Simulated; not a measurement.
# Ti3RuO8: further runs on a relaxed guess, part 2 of 3

The task, for Ti3RuO8: get its elastic tensor and repeat the electronic structure at other levels of theory.

DFT PBE, scalar-relativistic, plane waves, PAW. The steps go on from the part before.

## (3) The same geometry with r2SCAN

Contents of input.yaml:

```yaml
crystal:
  lattice:
    - [3.7899004224, 0.0, 0.0]
    - [0.0, 3.7899004224, 0.0]
    - [0.0, 0.0, 9.9138769406]
  atoms:
    - { symbol: Ti, position: [0.0, 0.5, 0.2445779182] }
    - { symbol: Ti, position: [0.5, 0.0, 0.7554220818] }
    - { symbol: Ti, position: [0.5, 0.5, 0.0] }
    - { symbol: Ru, position: [0.0, 0.0, 0.5] }
    - { symbol: O, position: [0.0, 0.0, 0.7080164996] }
    - { symbol: O, position: [0.5, 0.5, 0.2017718117] }
    - { symbol: O, position: [0.0, 0.5, 0.4497347662] }
    - { symbol: O, position: [0.5, 0.0, 0.9567294855] }
    - { symbol: O, position: [0.0, 0.0, 0.2919835004] }
    - { symbol: O, position: [0.5, 0.5, 0.7982281883] }
    - { symbol: O, position: [0.0, 0.5, 0.0432705145] }
    - { symbol: O, position: [0.5, 0.0, 0.5502652338] }
basis:
  ecutwfc: 500
kpoints:
  mp_grid: { grid: [10, 10, 4] }
  band_path:
    path:
      - [[0.0, 0.0, 0.0], [0.0, 0.5, 0.0], [0.5, 0.5, 0.0], [0.0, 0.0, 0.0], [0.0, 0.0, 0.5], [0.0, 0.5, 0.5], [0.5, 0.5, 0.5], [0.0, 0.0, 0.5]]
      - [[0.0, 0.5, 0.0], [0.0, 0.5, 0.5]]
      - [[0.5, 0.5, 0.0], [0.5, 0.5, 0.5]]
    npoints: 10
hamiltonian:
  xc: r2scan
scf:
  occupations: { method: gaussian, width: 0.1 }
  n_extra_bands: 30
output:
  forces: true
  stress: true
  eigenvalues: true
  populations: true
  dos: { projected: true, de: 0.02, nscf_kmesh: { grid: [12, 12, 5] } }
  bader: false
  write_density: true
  write_potential: true
  elf: true
  volumetric_format: npy
```

Launch:

```
dft run input.yaml --threads 4 --pin off --max-ram 8192MiB --backend cpu --events-out ev --progress --plain --runs-dir out
```

Standard output:

```text
Warning: RAYON_NUM_THREADS=4 ignored (pool sized by the plan → 4); use --threads N
scf.n_extra_bands = 30 over 50 filled bands (N_el = 100.0): the run solves 80 bands
Engine: dft, aarch64-unknown-linux-gnu
Pseudopotentials: kind: paw
Pseudopotential: Ti, paw, valence charge 12, recommended cutoff 500 eV (meta_gga), Ti.paw
Pseudopotential: Ru, paw, valence charge 16, recommended cutoff 500 eV (meta_gga), Ru.paw
Pseudopotential: O, paw, valence charge 6, recommended cutoff 500 eV (meta_gga), O.paw
Functional definition: r2SCAN
  parameter k0 = 0.174
  parameter k1 = 0.065
  parameter a1 = 4.9479
  exchange = r2scan_x(k0 = k0, k1 = k1, a1 = a1)
  correlation = r2scan_c
Crystal: 12 atoms, lattice volume = 142.396 Å³
Basis set: ecut = 500 eV, 3613 PW (Γ), exchange–correlation on 120×120×300 points (64 copies of the dense FFT grid, shifted against one another)
Bands: 80, of which v1, the nominal top of the filled ones, is band 50 counted from 1 (49 counted from 0)
Symmetry: 8 space group operations
Space group: P-4m2 (ITA 115), of the structure as read, at distance tolerance 5.2e-5 Å
k-points: 63 of 400 (time reversal used)
Non-local potential: Ti, projectors of the file, l = 0: 3, l = 1: 2, l = 2: 3, l = 3: 1
Non-local potential: Ru, projectors of the file, l = 0: 3, l = 1: 2, l = 2: 2, l = 3: 1
Non-local potential: O, projectors of the file, l = 0: 2, l = 1: 2, l = 2: 1
PAW form: soft (Blöchl's): semilocal exchange-correlation on the pseudo side does not see the compensation charge
PAW frozen core: Ti, regenerated for the run's functional (the file was generated under x = pbe(κ = 0.804, μ = 0.2195149727645171), c = pbe(β = 0.06672455060314922))
PAW frozen core: Ru, regenerated for the run's functional (the file was generated under x = pbe(κ = 0.804, μ = 0.2195149727645171), c = pbe(β = 0.06672455060314922))
PAW frozen core: O, regenerated for the run's functional (the file was generated under x = pbe(κ = 0.804, μ = 0.2195149727645171), c = pbe(β = 0.06672455060314922))
PAW one-centre angular grid: Ti, 590 points (default); XC on 160 Gauss nodes
PAW one-centre angular grid: Ru, 590 points (default); XC on 160 Gauss nodes
PAW one-centre angular grid: O, 302 points (default); XC on 160 Gauss nodes
Initial density: superposition of atomic densities (neutral atoms: chi_scale 0, normalization atom), corrected by the library's trained network
Initial wavefunctions: pseudopotential atomic-orbital guess
Functional: x = r2scan, c = r2scan; τ floored in thin density (d = 2e-4 eV/Å³)
SCF iter   1: F=—  HF=-17963.951364 eV  |F-HF|=—  |Δ(HF+E_count)|=         —  Δρ=2.43e-2  dr2=1.08e0  dr2_τ=7.38e-1  ethr=1.77e-3  ⟨swp⟩=5.2  Hψ=18804  notcnv=0  defer=589
preconditioner: auto → LDOS  [metal: Δε(μ)=0.092 eV  Ē_g=14.798 eV  σ=0.100 eV  W_gap=0.41  n_scr=48 (ndim 8)  ℏωp=25.7 eV  f_vac=0.123  D(μ)=2.52/eV (n_scr^D=16)  β→1.0]
SCF iter   2: F=—  HF=-17965.831321 eV  |F-HF|=—  |Δ(HF+E_count)|=    1.88e0  Δρ=9.18e-2  dr2=1.70e1  dr2_τ=7.97e-1  ethr=1.08e-3  ⟨swp⟩=3.0  Hψ=9876  notcnv=0  defer=1369  recentre
SCF iter   3: F=—  HF=-17964.043106 eV  |F-HF|=—  |Δ(HF+E_count)|=    1.79e0  Δρ=9.92e-3  dr2=2.05e-1  dr2_τ=4.05e-3  ethr=1.08e-3  ⟨swp⟩=4.3  Hψ=13222  notcnv=0  defer=1297
SCF iter   4: F=—  HF=-17964.010792 eV  |F-HF|=—  |Δ(HF+E_count)|=   3.23e-2  Δρ=3.22e-3  dr2=1.59e-2  dr2_τ=1.34e-3  ethr=2.05e-4  ⟨swp⟩=2.0  Hψ=5905  notcnv=0  defer=1340
SCF iter   5: F=—  HF=-17964.008818 eV  |F-HF|=—  |Δ(HF+E_count)|=   1.97e-3  Δρ=1.35e-3  dr2=3.61e-3  dr2_τ=2.29e-4  ethr=1.59e-5  ⟨swp⟩=2.0  Hψ=5623  notcnv=0  defer=1339
SCF iter   6: F=—  HF=-17964.008370 eV  |F-HF|=—  |Δ(HF+E_count)|=   4.48e-4  Δρ=7.23e-4  dr2=1.15e-3  dr2_τ=5.00e-5  ethr=3.61e-6  ⟨swp⟩=2.0  Hψ=5297  notcnv=0  defer=1339
SCF iter   7: F=—  HF=-17964.008245 eV  |F-HF|=—  |Δ(HF+E_count)|=   1.25e-4  Δρ=4.29e-4  dr2=4.74e-4  dr2_τ=1.24e-5  ethr=1.15e-6  ⟨swp⟩=1.9  Hψ=4784  notcnv=0  defer=1339
SCF iter   8: F=—  HF=-17964.008176 eV  |F-HF|=—  |Δ(HF+E_count)|=   6.85e-5  Δρ=2.01e-4  dr2=5.40e-5  dr2_τ=5.38e-6  ethr=4.74e-7  ⟨swp⟩=2.0  Hψ=5034  notcnv=0  defer=1338
SCF iter   9: F=—  HF=-17964.008174 eV  |F-HF|=—  |Δ(HF+E_count)|=   2.22e-6  Δρ=8.71e-5  dr2=1.04e-5  dr2_τ=6.58e-7  ethr=5.40e-8  ⟨swp⟩=2.2  Hψ=6721  notcnv=0  defer=1340
SCF iter  10: F=—  HF=-17964.008173 eV  |F-HF|=—  |Δ(HF+E_count)|=   9.50e-7  Δρ=2.35e-5  dr2=4.49e-7  dr2_τ=3.83e-8  ethr=1.04e-8  ⟨swp⟩=2.0  Hψ=5216  notcnv=0  defer=1340
SCF iter  11: F=-17964.008173 eV  HF=-17964.008173 eV  |F-HF|=1.63e-8  |Δ(HF+E_count)|=   4.52e-8  Δρ=5.24e-6  dr2=2.77e-8  dr2_τ=2.20e-9  ethr=1.00e-10  ⟨swp⟩=15.3  Hψ=36032  notcnv=0
SCF 1 converged in 11 iterations: F = -17964.008173 eV  dr2 = 2.77e-8
NSCF: frozen V_eff on 93 k-points
NSCF: frozen V_eff on 84 k-points
SCF converged after 11 iterations
Free energy (F): -17964.008173 eV
Harris-Foulkes:  -17964.008173 eV  (|F-HF|=1.63e-8)
Internal energy: -17963.995292 eV  (E = F + TS)
E sigma→0 (E₀):  -17964.001733 eV
Entropy (-TS):   -0.012881 eV (-1.073 meV/atom)
Fermi energy:    8.969940 eV
--- Per-component energies (eV) ---
  E_band       = -1075.093733
  E_kinetic    = 2730.528832
  E_local      = -8326.539401  (includes V_loc(G=0)·N_el)
  E_nonlocal   = 727.526094
  E_hartree    = 3124.682071
  E_xc         = -1049.416845
  E_vxc        = -1509.312996  (∫ρ·V_xc dr)
  E_paw        = -7918.560272  (= ΣΔE_a)
  E_vpaw       = -1046.982243  (= ΣTr[D̂ρ^β])
  E_aug_tail   = 0.008617  (compensation charges beyond the density's cutoff)
  E_vtau       = 100.316374  (kinetic-family band-sum trace: ∫τ·v_τ [+ j·A + Jᵃ·Aᵃ] dr)
  E_ewald      = -7250.897533
  E_core_change = -1.326854  (= ΣΔE_core)
  E_smearing   = -0.012881  (= −TS)
  E_closure    = 0.000000  (closes the sum)
  Σ components = -17964.008173   (vs F -17964.008173, Δ=0.00e0)
--- Forces (eV/Å), atoms counted from 1 ---
  atom   1  Ti    -0.00000000     0.00000000     0.05270316
  atom   2  Ti     0.00000000     0.00000000    -0.05270316
  atom   3  Ti     0.00000000     0.00000000     0.00000000
  atom   4  Ru     0.00000000     0.00000000     0.00000000
  atom   5  O      0.00000000     0.00000000    -0.00637007
  atom   6  O      0.00000000     0.00000000    -0.08514062
  atom   7  O     -0.00000000     0.00000000     0.01266109
  atom   8  O      0.00000000     0.00000000    -0.07830855
  atom   9  O     -0.00000000     0.00000000     0.00637007
  atom  10  O     -0.00000000     0.00000000     0.08514062
  atom  11  O      0.00000000     0.00000000     0.07830855
  atom  12  O      0.00000000     0.00000000    -0.01266109
  max |Σ_I F_I| component: 1.41e-18 eV/Å
--- Stress (GPa, compression-positive) ---
       -4.677262       0.000000       0.000000
        0.000000      -4.677262       0.000000
       -0.000000       0.000000      -4.931938
  P = ⅓ Tr σ = -4.7622 GPa (-47.622 kbar)
--- Band table (eV; the first three rows and the last of 63) ---
  k-point 0: bands = ["-66.9815", "-51.6965", "-51.6091", "-51.6050", "-36.2426", "-36.2426", "-36.0309", "-27.0051", "-26.8522", "-26.8522", "-26.8436", "-26.7374", "-26.7338", "-26.7338", "-26.7195", "-26.7195", "-11.8201", "-11.3438", "-11.2901", "-10.7983", "-10.6695", "-10.4631", "-10.4250", "-10.2095", "2.3242", "2.3259", "2.3259", "2.7807", "3.1054", "3.1231", "3.1231", "3.3777", "4.6801", "4.6801", "4.7447", "4.9253", "4.9253", "5.3607", "5.4141", "5.4141", "5.4384", "5.9106", "5.9345", "5.9345", "6.4608", "6.4608", "6.7703", "6.7703", "6.9208", "9.5758", "9.5758", "9.6000", "9.8870", "10.0908", "10.6732", "11.1216", "11.2077", "11.2077", "11.4435", "11.4435", "11.6578", "11.6578", "12.2291", "12.2529", "12.5521", "12.8991", "12.9977", "13.4598", "14.5806", "16.5288", "16.6146", "18.9753", "20.9358", "22.4881", "23.5692", "23.7154", "23.7154", "24.2593", "24.2593", "24.5270"]
  k-point 1: bands = ["-66.9815", "-51.6965", "-51.6090", "-51.6050", "-36.2426", "-36.2426", "-36.0309", "-27.0055", "-26.8522", "-26.8522", "-26.8427", "-26.7380", "-26.7338", "-26.7338", "-26.7196", "-26.7196", "-11.7939", "-11.4717", "-11.1723", "-10.8239", "-10.6454", "-10.5169", "-10.3675", "-10.2278", "2.3262", "2.3262", "2.3464", "2.7649", "3.1174", "3.1223", "3.1223", "3.3139", "4.6802", "4.6802", "4.8615", "4.9251", "4.9251", "5.3364", "5.4303", "5.4303", "5.4452", "5.8539", "5.8930", "5.8930", "6.5106", "6.5106", "6.7475", "6.7475", "6.9208", "9.5741", "9.5741", "9.5968", "9.8953", "10.0858", "10.6703", "11.0713", "11.1936", "11.1936", "11.4670", "11.4670", "11.6491", "11.6491", "12.2478", "12.2786", "12.5376", "12.7375", "13.2332", "13.5706", "14.6103", "15.7251", "17.3705", "18.6760", "21.3681", "22.5402", "23.3594", "23.7676", "23.7676", "23.7855", "24.1867", "24.1867"]
  k-point 2: bands = ["-66.9815", "-51.6965", "-51.6090", "-51.6050", "-36.2426", "-36.2426", "-36.0309", "-27.0058", "-26.8522", "-26.8522", "-26.8419", "-26.7385", "-26.7338", "-26.7338", "-26.7196", "-26.7196", "-11.7565", "-11.5541", "-11.1065", "-10.8517", "-10.6090", "-10.5643", "-10.3175", "-10.2596", "2.3265", "2.3265", "2.3716", "2.7448", "3.1216", "3.1216", "3.1496", "3.2350", "4.6802", "4.6802", "4.9250", "4.9250", "5.0127", "5.2625", "5.4485", "5.4485", "5.4757", "5.7847", "5.8529", "5.8529", "6.5682", "6.5682", "6.7134", "6.7134", "6.9208", "9.5724", "9.5724", "9.5936", "9.9038", "10.0804", "10.6707", "11.0211", "11.1813", "11.1813", "11.4909", "11.4909", "11.6384", "11.6384", "12.2455", "12.3227", "12.5398", "12.6453", "13.4197", "13.6427", "14.8326", "15.1141", "17.9764", "18.1757", "22.2508", "22.3421", "22.6045", "23.7998", "23.8472", "23.8472", "24.0867", "24.0867"]
  k-point 62: bands = ["-66.9803", "-51.6883", "-51.6048", "-51.6048", "-36.2744", "-36.2744", "-36.0275", "-27.0084", "-26.9918", "-26.9918", "-26.8227", "-26.8169", "-26.8150", "-26.7617", "-26.7617", "-26.7036", "-10.7698", "-10.7698", "-10.2748", "-10.2595", "-10.1687", "-10.1687", "-9.9942", "-9.9631", "1.2633", "1.9579", "2.2134", "2.5928", "2.5928", "2.6804", "2.6948", "2.6948", "2.7623", "3.0342", "3.2966", "3.2966", "3.3328", "3.9735", "3.9735", "4.0182", "5.1422", "5.1422", "5.2300", "5.2662", "6.2476", "6.5278", "6.5278", "6.5654", "8.5548", "8.5548", "9.8116", "10.5768", "10.6843", "10.7816", "10.7816", "10.8052", "11.1487", "12.1138", "12.1596", "12.1596", "12.3947", "13.3437", "13.5239", "13.5239", "13.6867", "14.5835", "14.5835", "14.6095", "19.3585", "19.3585", "19.5075", "19.5852", "19.7769", "19.8783", "19.8783", "19.8859", "22.7591", "23.6209", "23.7448", "23.7448"]
--- Löwdin populations: 12 sites ---
  site symbol       q [e]
     0     Ti     10.5378
     1     Ti     10.5378
     2     Ti     10.5425
     3     Ru     14.6446
     4      O      6.6836
     5      O      6.6903
     6      O      6.6242
     7      O      6.6882
     8      O      6.6836
     9      O      6.6903
    10      O      6.6882
    11      O      6.6242
  spilling = 0.003647 (of n_electrons = 100.000000)
```

Wall time 2.6 min (4 threads of Arm Neoverse V1, shared host); peak memory 1.5 GiB.

Per atom:

| atom | Löwdin electrons |
| --- | --- |
| Ti1 | 10.54 |
| Ti2 | 10.54 |
| Ti3 | 10.54 |
| Ru4 | 14.64 |
| O5 | 6.68 |
| O6 | 6.69 |
| O7 | 6.62 |
| O8 | 6.69 |
| O9 | 6.68 |
| O10 | 6.69 |
| O11 | 6.69 |
| O12 | 6.62 |

The Löwdin counts miss 0.37 of the 100 electrons, which the atomic orbitals do not span, so they are no charges.

bands.tsv at the labelled points (eV, zero at the Fermi level; the bands nearest the Fermi level):

| point | band 47 | band 48 | band 49 | band 50 | band 51 | band 52 | band 53 | band 54 |
| --- | --- | --- | --- | --- | --- | --- | --- | --- |
| Γ | -2.20 | -2.20 | -2.05 | 0.61 | 0.61 | 0.63 | 0.92 | 1.12 |
| X | -2.91 | -2.88 | -0.43 | 0.03 | 0.19 | 1.48 | 1.77 | 1.79 |
| M | -2.20 | -2.19 | -0.50 | -0.50 | 0.74 | 1.35 | 1.82 | 1.82 |
| Γ | -2.20 | -2.20 | -2.05 | 0.61 | 0.61 | 0.63 | 0.92 | 1.12 |
| Z | -2.26 | -2.26 | -2.05 | 0.60 | 0.60 | 0.62 | 0.93 | 1.11 |
| R | -2.88 | -2.78 | -0.46 | 0.03 | 0.17 | 1.47 | 1.78 | 1.83 |
| A | -2.44 | -2.40 | -0.41 | -0.41 | 0.84 | 1.61 | 1.71 | 1.81 |
| Z | -2.26 | -2.26 | -2.05 | 0.60 | 0.60 | 0.62 | 0.93 | 1.11 |
| X | -2.91 | -2.88 | -0.43 | 0.03 | 0.19 | 1.48 | 1.77 | 1.79 |
| R | -2.88 | -2.78 | -0.46 | 0.03 | 0.17 | 1.47 | 1.78 | 1.83 |
| M | -2.20 | -2.19 | -0.50 | -0.50 | 0.74 | 1.35 | 1.82 | 1.82 |
| A | -2.44 | -2.40 | -0.41 | -0.41 | 0.84 | 1.61 | 1.71 | 1.81 |

Counts of states by energy window (eV from the Fermi level), total and by projection:

| from | to | total | Ti 3d | Ru 4d | O 2p |
| --- | --- | --- | --- | --- | --- |
| -7 | -6 | 8.13 | 1.27 | 0.98 | 5.51 |
| -6 | -5 | 9.84 | 1.84 | 0.56 | 7.13 |
| -5 | -4 | 9.46 | 1.31 | 0.44 | 7.41 |
| -4 | -3 | 9.31 | 0.76 | 0.27 | 7.98 |
| -3 | -2 | 8.48 | 0.29 | 0.25 | 7.79 |
| -2 | -1 | 0.29 | 0.00 | 0.21 | 0.08 |
| -1 | 0 | 3.64 | 0.17 | 2.47 | 0.88 |
| 0 | 1 | 2.20 | 0.34 | 1.23 | 0.58 |
| 1 | 2 | 9.87 | 8.26 | 0.32 | 0.97 |
| 2 | 3 | 9.32 | 6.10 | 0.85 | 1.91 |
| 3 | 4 | 4.05 | 1.84 | 0.83 | 0.97 |
| 4 | 5 | 6.72 | 3.97 | 0.37 | 1.82 |
| 5 | 6 | 3.99 | 2.38 | 0.05 | 1.29 |

Below -7 eV lie 51 or so more states.

Density in a lattice plane of the grid's cell (edges 3.79 and 9.91 Å, at 0.000 of the third edge), which holds Ti and Ru and O.

Values in e/Å³, 12 rows by 6 columns:
```
 0.02  0.08  1.04  4.43  1.04  0.08
 0.11  0.09  0.36  1.54  0.36  0.09
 4.12  1.13  3.05  9.72  3.05  1.13
 4.18  1.02  0.31  0.90  0.31  1.02
 1.42  0.60  1.24  5.47  1.24  0.60
10.00  3.67  0.97  2.93  0.97  3.67
 1.42  0.57  0.10  0.08  0.10  0.57
 4.18  0.96  0.08  0.02  0.08  0.96
 4.12  0.92  0.07  0.02  0.07  0.92
 0.11  0.06  0.02  0.02  0.02  0.06
 0.02  0.02  0.05  0.10  0.05  0.02
 0.02  0.07  0.90  3.87  0.90  0.07
```
Columns run along the first of these edges and rows up along the second, over one cell in 6 and 12 even steps from the bottom left corner. Atoms in the plane (fractional): Ti at (0.50, 0.76), Ru at (0.00, 0.50), O at (0.00, 0.71), O at (0.50, 0.96), O at (0.00, 0.29), O at (0.50, 0.55).

ELF in the same plane.

Values, 12 rows by 6 columns:
```
0.01 0.25 0.80 0.73 0.80 0.25
0.29 0.07 0.12 0.38 0.12 0.07
0.70 0.72 0.56 0.04 0.56 0.72
0.69 0.70 0.07 0.25 0.07 0.70
0.23 0.19 0.64 0.70 0.64 0.19
0.15 0.49 0.60 0.82 0.60 0.49
0.23 0.26 0.08 0.15 0.08 0.26
0.69 0.77 0.20 0.01 0.20 0.77
0.70 0.80 0.18 0.01 0.18 0.80
0.29 0.14 0.01 0.01 0.01 0.14
0.01 0.01 0.13 0.31 0.13 0.01
0.01 0.15 0.79 0.77 0.79 0.15
```
Columns run along the first of these edges and rows up along the second, over one cell in 6 and 12 even steps from the bottom left corner. Atoms in the plane (fractional): Ti at (0.50, 0.76), Ru at (0.00, 0.50), O at (0.00, 0.71), O at (0.50, 0.96), O at (0.00, 0.29), O at (0.50, 0.55).

Both are smooth fields of the valence electrons: close to the nuclei they are not physical.

Maxima of ELF outside the ion cores: 0.85 on the O–Ti line, 0.7 Å from O; 0.85 beside O, off the lines to its neighbours, 0.6 Å from O; 0.84 in the shell around O, 0.6 Å from O.

## (4) Changed: hubbard.sites [{species: Ti, l: d, u_eff: 4.0}], hubbard.double_counting amf

Edit input.yaml of step 3 so:

```diff
@@ -22,23 +22,10 @@
   mp_grid: { grid: [10, 10, 4] }
-  band_path:
-    path:
-      - [[0.0, 0.0, 0.0], [0.0, 0.5, 0.0], [0.5, 0.5, 0.0], [0.0, 0.0, 0.0], [0.0, 0.0, 0.5], [0.0, 0.5, 0.5], [0.5, 0.5, 0.5], [0.0, 0.0, 0.5]]
-      - [[0.0, 0.5, 0.0], [0.0, 0.5, 0.5]]
-      - [[0.5, 0.5, 0.0], [0.5, 0.5, 0.5]]
-    npoints: 10
 hamiltonian:
   xc: r2scan
+  hubbard: { sites: [{ species: Ti, l: d, u_eff: 4.0 }], double_counting: amf }
 scf:
   occupations: { method: gaussian, width: 0.1 }
-  n_extra_bands: 30
 output:
   forces: true
+  eigenvalues: true
   stress: true
-  eigenvalues: true
-  populations: true
-  dos: { projected: true, de: 0.02, nscf_kmesh: { grid: [12, 12, 5] } }
-  bader: false
-  write_density: true
-  write_potential: true
-  elf: true
-  volumetric_format: npy
```

Launch:

```
dft run input.yaml --threads 4 --pin off --max-ram 8192MiB --backend cpu --events-out ev --progress --plain --runs-dir out
```

Standard output (excerpt; [...] marks lines left out):

```text
Warning: RAYON_NUM_THREADS=4 ignored (pool sized by the plan → 4); use --threads N
Ti: projections on atomic orbitals take those of the free atom [Ne] 3s2 3p6 3d2 4s2, of charge +0.00 (hamiltonian.pseudopotentials.projection_atoms); the dataset's partial waves leave at most 4.1e-7 of an orbital's norm unspanned inside its sphere
[...]
  atom   5  O      0.00000000     0.00000000     0.04189557
  atom   6  O      0.00000000     0.00000000    -0.10671854
  atom   7  O      0.00000000     0.00000000     0.03237138
  atom   8  O      0.00000000     0.00000000    -0.09676989
[...]
--- Stress (GPa, compression-positive) ---
       -4.423506       0.000000       0.000000
        0.000000      -4.423506       0.000000
        0.000000       0.000000      -5.311984
  P = ⅓ Tr σ = -4.7197 GPa (-47.197 kbar)
--- Band table (eV; the first three rows and the last of 63) ---
[...]
Occupation matrices written to <dir>
```

It took 75 s on 4 threads of Arm Neoverse V1, shared host; peak memory 1.4 GiB.

| run | ending | energy change | pressure (GPa) | gap (eV) | force (eV/Å) | cycles | time |
| --- | --- | --- | --- | --- | --- | --- | --- |
| step 3 | converged | 0 | -4.8 | 0.00 | 0.09 | 11 | 2.6 min |
| variant | converged | -17.5 meV/atom (Hubbard term changed: no physical gain or loss) | -4.7 | 0.00 | 0.11 | 19 | 75 s |

Changing the Hubbard U and double counting of the Hubbard term moves the energy by -17.5 meV/atom, and the largest force goes from 0.09 to 0.11 eV/Å. The U term adds an energy of its own, so the shift says nothing about which run is better.

(Part 2 of 3 ends here.)
